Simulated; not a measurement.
# HfRu: energies, forces and stress near the listed structure, part 2 of 2

A set of self-consistent runs on HfRu under random distortions, further strains and shifts, swapped elements, to map its energy surface near the listed cell.

DFT PBE, scalar-relativistic, plane waves, PAW. The steps go on from the part before.

## (6) A change within the space group

The change: strain xx, yy, zz, yz, xz, xy = +0.5, +0.5, +0.5, +0.0, +0.0, +0.0 %.

input.yaml

```yaml
crystal:
  lattice:
    - [3.24102825, 0.0, 0.0]
    - [0.0, 3.24102825, 0.0]
    - [0.0, 0.0, 3.24102825]
  atoms:
    - { symbol: Hf, position: [0.0, 0.0, 0.0] }
    - { symbol: Ru, position: [0.5, 0.5, 0.5] }
basis:
  ecutwfc: 420
kpoints:
  mp_grid: { grid: [12, 12, 12] }
hamiltonian:
  xc: pbe
scf:
  occupations: { method: gaussian, width: 0.1 }
output:
  forces: true
  stress: true
  eigenvalues: true
```

Launch:

```sh
$ dft run input.yaml --threads 1 --pin off --max-ram 1331MiB --backend cpu --events-out ev --progress --plain --runs-dir out
```

The log of the run, cut to the lines that bear on the results:

```text
Warning: RAYON_NUM_THREADS=1 ignored (pool sized by the plan → 1); use --threads N
[...]
Pseudopotentials: kind: paw
Pseudopotential: Hf, paw, valence charge 26, recommended cutoff 420 eV (normal), Hf.paw
Pseudopotential: Ru, paw, valence charge 16, recommended cutoff 420 eV (normal), Ru.paw
Functional definition: PBE
[...]
Crystal: 2 atoms, lattice volume = 34.045 Å³
Basis set: ecut = 420 eV, 691 PW (Γ), exchange–correlation on 48×48×48 points (8 copies of the dense FFT grid, shifted against one another)
Bands: 26, of which v1, the nominal top of the filled ones, is band 21 counted from 1 (20 counted from 0)
Symmetry: 48 space group operations
Space group: Pm-3m (ITA 221), of the structure as read, at distance tolerance 3.2e-5 Å
k-points: 84 of 1728
[...]
SCF iter   1: F=—  HF=-21601.590237 eV  |F-HF|=—  |Δ(HF+E_count)|=         —  Δρ=7.03e-3  dr2=3.14e-2  ethr=1.77e-3  ⟨swp⟩=5.3  Hψ=8599  notcnv=0
[...]
SCF iter   7: F=-21601.586419 eV  HF=-21601.586419 eV  |F-HF|=4.78e-9  |Δ(HF+E_count)|=   3.31e-8  Δρ=9.39e-6  dr2=1.58e-8  ethr=2.38e-10  ⟨swp⟩=6.7  Hψ=8834  notcnv=0
[...]
SCF converged after 7 iterations
Free energy (F): -21601.586419 eV
[...]
E sigma→0 (E₀):  -21601.585047 eV
Entropy (-TS):   -0.002745 eV (-1.372 meV/atom)
Fermi energy:    22.589837 eV
[...]
--- Forces (eV/Å), atoms counted from 1 ---
  atom   1  Hf    -0.00000000     0.00000000     0.00000000
  atom   2  Ru     0.00000000    -0.00000000     0.00000000
[...]
--- Stress (GPa, compression-positive) ---
        1.265012       0.000000       0.000000
        0.000000       1.265012       0.000000
        0.000000       0.000000       1.265012
  P = ⅓ Tr σ = 1.2650 GPa (12.650 kbar)
--- Band table (eV; the first three rows and the last of 84) ---
  k-point 0: bands = ["-50.0207", "-39.3755", "-20.0089", "-20.0089", "-20.0089", "-7.9070", "-7.9070", "-7.9070", "10.6975", "10.6975", "10.6975", "10.7093", "10.7093", "10.7093", "10.7211", "14.7574", "17.7144", "17.7144", "20.9624", "20.9624", "20.9624", "24.6704", "24.6704", [...]
[...]
```

Wall time 7.3 s (1 thread of an x86-64 CPU, shared host); peak memory 0.39 GiB.

## (7) Substitution of an element, cell strained: Hf → Os, first probe

The change: Os takes all sites of Hf, and lengths are scaled by 0.942 as a first guess of the size; strain xx, yy, zz, yz, xz, xy = +1.7, +1.7, +1.7, +0.0, +0.0, +0.0 %.

input.yaml

```yaml
crystal:
  lattice:
    - [3.0897183028, 0.0, 0.0]
    - [0.0, 3.0897183028, 0.0]
    - [0.0, 0.0, 3.0897183028]
  atoms:
    - { symbol: Os, position: [0.0, 0.0, 0.0] }
    - { symbol: Ru, position: [0.5, 0.5, 0.5] }
basis:
  ecutwfc: 420
kpoints:
  mp_grid: { grid: [6, 6, 6] }
hamiltonian:
  xc: pbe
scf:
  occupations: { method: gaussian, width: 0.1 }
output:
  forces: true
  stress: true
  eigenvalues: true
```

Launch:

```sh
$ dft run input.yaml --threads 1 --pin off --max-ram 1331MiB --backend cpu --events-out ev --progress --plain --runs-dir out
```

The log of the run, cut to the lines that bear on the results:

```text
[...]
SCF converged after 6 iterations
Free energy (F): -17261.770773 eV
[...]
E sigma→0 (E₀):  -17261.764838 eV
Entropy (-TS):   -0.011870 eV (-5.935 meV/atom)
Fermi energy:    23.023550 eV
[...]
--- Forces (eV/Å), atoms counted from 1 ---
  atom   1  Os     0.00000000     0.00000000     0.00000000
  atom   2  Ru     0.00000000    -0.00000000     0.00000000
[...]
--- Stress (GPa, compression-positive) ---
       -5.937539       0.000000       0.000000
       -0.000000      -5.937539       0.000000
        0.000000       0.000000      -5.937539
  P = ⅓ Tr σ = -5.9375 GPa (-59.375 kbar)
--- Band table (eV; the first three rows and the last of 20) ---
  k-point 0: bands = ["-63.3399", "-50.0527", "-22.7287", "-22.7287", "-22.7287", "-19.9497", "-19.9497", "-19.9497", "13.7799", "16.5885", "16.5885", "20.1183", "20.1183", "20.1183", "22.9536", "22.9536", "25.0415", "25.0415", "25.0415", "31.3588"]
[...]
```

Wall time 2 s (1 thread of an x86-64 CPU, shared host); peak memory 0.31 GiB.

## (8) One element swapped, cell strained: Hf → Os

Edit input.yaml of step 7 so:

```diff
@@ -11,3 +11,3 @@
 kpoints:
-  mp_grid: { grid: [6, 6, 6] }
+  mp_grid: { grid: [14, 14, 14] }
 hamiltonian:
@@ -20 +20,2 @@
   eigenvalues: true
+  populations: true
```

Launch:

```sh
$ dft run input.yaml --threads 1 --pin off --max-ram 1331MiB --backend cpu --events-out ev --progress --plain --runs-dir out
```

The log of the run, cut to the lines that bear on the results:

```text
Warning: RAYON_NUM_THREADS=1 ignored (pool sized by the plan → 1); use --threads N
[...]
Pseudopotentials: kind: paw
Pseudopotential: Os, paw, valence charge 16, recommended cutoff 420 eV (normal), Os.paw
Pseudopotential: Ru, paw, valence charge 16, recommended cutoff 420 eV (normal), Ru.paw
Functional definition: PBE
[...]
Crystal: 2 atoms, lattice volume = 29.496 Å³
Basis set: ecut = 420 eV, 587 PW (Γ), exchange–correlation on 48×48×48 points (8 copies of the dense FFT grid, shifted against one another)
Bands: 20, of which v1, the nominal top of the filled ones, is band 16 counted from 1 (15 counted from 0)
Symmetry: 48 space group operations
Space group: Pm-3m (ITA 221), of the structure as read, at distance tolerance 3.1e-5 Å
k-points: 120 of 2744
[...]
SCF iter   1: F=—  HF=-17261.741444 eV  |F-HF|=—  |Δ(HF+E_count)|=         —  Δρ=1.09e-2  dr2=4.54e-2  ethr=1.77e-3  ⟨swp⟩=4.2  Hψ=9143  notcnv=0
[...]
SCF converged after 6 iterations
Free energy (F): -17261.738916 eV
[...]
E sigma→0 (E₀):  -17261.729423 eV
Entropy (-TS):   -0.018986 eV (-9.493 meV/atom)
Fermi energy:    23.024723 eV
[...]
--- Forces (eV/Å), atoms counted from 1 ---
  atom   1  Os    -0.00000000     0.00000000    -0.00000000
  atom   2  Ru     0.00000000     0.00000000    -0.00000000
[...]
--- Stress (GPa, compression-positive) ---
       -5.571191       0.000000       0.000000
        0.000000      -5.571191       0.000000
        0.000000       0.000000      -5.571191
  P = ⅓ Tr σ = -5.5712 GPa (-55.712 kbar)
--- Band table (eV; the first three rows and the last of 120) ---
  k-point 0: bands = ["-63.3736", "-50.0488", "-22.7591", "-22.7591", "-22.7591", "-19.9460", "-19.9460", "-19.9460", "13.7786", "16.5840", "16.5840", "20.1117", "20.1117", "20.1117", "22.9469", "22.9469", "25.0304", "25.0304", "25.0304", "31.3570"]
[...]
--- Löwdin populations: 2 sites ---
  site symbol       q [e]
     0     Os     15.7130
     1     Ru     16.0131
  spilling = 0.008559 (of n_electrons = 32.000000)
```

It took 8.3 s on 1 thread of an x86-64 CPU, shared host; peak memory 0.36 GiB.

Site by site:

| atom | Löwdin electrons |
| --- | --- |
| Os1 | 15.71 |
| Ru2 | 16.01 |

The Löwdin counts miss 0.27 of the 32 electrons, which the atomic orbitals do not span, so they are no charges.

## (9) A random distortion, cell strained

The change: strain xx, yy, zz, yz, xz, xy = +4.7, +1.0, -0.4, +1.7, -1.3, +3.0 %; atoms moved by 0.25 Å root mean square, at most 0.25 Å.

input.yaml

```yaml
crystal:
  lattice:
    - [3.3756075, 0.09675, -0.0405705]
    - [0.09675, 3.2584755, 0.0534705]
    - [-0.0405705, 0.0534705, 3.21081]
  atoms:
    - { symbol: Hf, position: [0.016496124, -0.0010883721, 0.0757364341] }
    - { symbol: Ru, position: [0.483503876, 0.5010883721, 0.4242635659] }
basis:
  ecutwfc: 420
kpoints:
  mp_grid: { grid: [12, 12, 12] }
hamiltonian:
  xc: pbe
scf:
  occupations: { method: gaussian, width: 0.1 }
output:
  forces: true
  stress: true
  eigenvalues: true
```

Launch:

```sh
$ dft run input.yaml --threads 1 --pin off --max-ram 1331MiB --backend cpu --events-out ev --progress --plain --runs-dir out
```

The log of the run, cut to the lines that bear on the results:

```text
Warning: RAYON_NUM_THREADS=1 ignored (pool sized by the plan → 1); use --threads N
[...]
Pseudopotentials: kind: paw
Pseudopotential: Hf, paw, valence charge 26, recommended cutoff 420 eV (normal), Hf.paw
Pseudopotential: Ru, paw, valence charge 16, recommended cutoff 420 eV (normal), Ru.paw
Functional definition: PBE
[...]
Crystal: 2 atoms, lattice volume = 35.271 Å³
Basis set: ecut = 420 eV, 691 PW (Γ), exchange–correlation on 48×48×48 points (8 copies of the dense FFT grid, shifted against one another)
Bands: 26, of which v1, the nominal top of the filled ones, is band 21 counted from 1 (20 counted from 0)
Symmetry: 1 space group operations
Space group: P1 (ITA 1), of the structure as read, at distance tolerance 3.3e-5 Å
k-points: 868 of 1728 (time reversal used)
[...]
SCF iter   1: F=—  HF=-21600.810115 eV  |F-HF|=—  |Δ(HF+E_count)|=         —  Δρ=6.01e-3  dr2=1.27e-2  ethr=1.77e-3  ⟨swp⟩=5.2  Hψ=83972  notcnv=0
[...]
SCF iter   7: F=-21600.808254 eV  HF=-21600.808254 eV  |F-HF|=1.45e-8  |Δ(HF+E_count)|=   2.04e-7  Δρ=1.33e-5  dr2=5.30e-8  ethr=2.38e-10  ⟨swp⟩=5.9  Hψ=105859  notcnv=0
[...]
SCF converged after 7 iterations
Free energy (F): -21600.808254 eV
[...]
E sigma→0 (E₀):  -21600.807088 eV
Entropy (-TS):   -0.002332 eV (-1.166 meV/atom)
Fermi energy:    21.563739 eV
[...]
--- Forces (eV/Å), atoms counted from 1 ---
  atom   1  Hf    -1.13442751     0.54128758    -2.71600210
  atom   2  Ru     1.13443502    -0.54128134     2.71596620
[...]
--- Stress (GPa, compression-positive) ---
        6.394087      -7.560320       5.108957
       -7.560320       9.665036      -3.244664
        5.108962      -3.244667       4.934259
  P = ⅓ Tr σ = 6.9978 GPa (69.978 kbar)
--- Band table (eV; the first three rows and the last of 868) ---
  k-point 0: bands = ["-50.8195", "-40.2859", "-20.9531", "-20.8301", "-20.7612", "-8.8911", "-8.8624", "-8.8190", "9.7732", "9.7793", "9.7845", "9.7889", "9.8010", "9.8128", "9.8224", "14.1231", "16.5689", "17.6125", "19.2230", "20.3468", "20.7365", "22.0262", "24.4975", "26.1457", [...]
[...]
```

Run time: 2 min. Hardware: 1 thread of an x86-64 CPU, shared host; peak memory 0.97 GiB.

## (10) Results

What follows sums up all 2 parts.

```
step                                         case  energy (meV/atom)  pressure (GPa)  largest force (eV/Å)  gap on the mesh (eV)
   2                   a change within a subgroup               +0.0            -6.3                  2.81                  0.00
   3                   a change within a subgroup             -455.0             4.7                  0.00                  0.00
   5  one element swapped, cell strained: Hf → Os                n/a           -18.1                  0.00                  0.00
   6              a change within the space group             -464.3             1.3                  0.00                  0.00
   8  one element swapped, cell strained: Hf → Os                n/a            -5.6                  0.00                  0.00
   9           a random distortion, cell strained              -75.3             7.0                  2.99                  0.00
```

Energies are counted from step 2, with the smearing taken to zero. Other atoms or functionals have another zero of energy (n/a). A gap of 0.00 means none on the mesh at this level.

In words: Among the distorted cells of the listed formula and level the largest force, 2.99 eV/Å, comes in step 9, shared by 2 atoms. The distorted cells of the listed formula and level show no gap on the mesh. The runs treat Hf, Os without spin-orbit coupling.
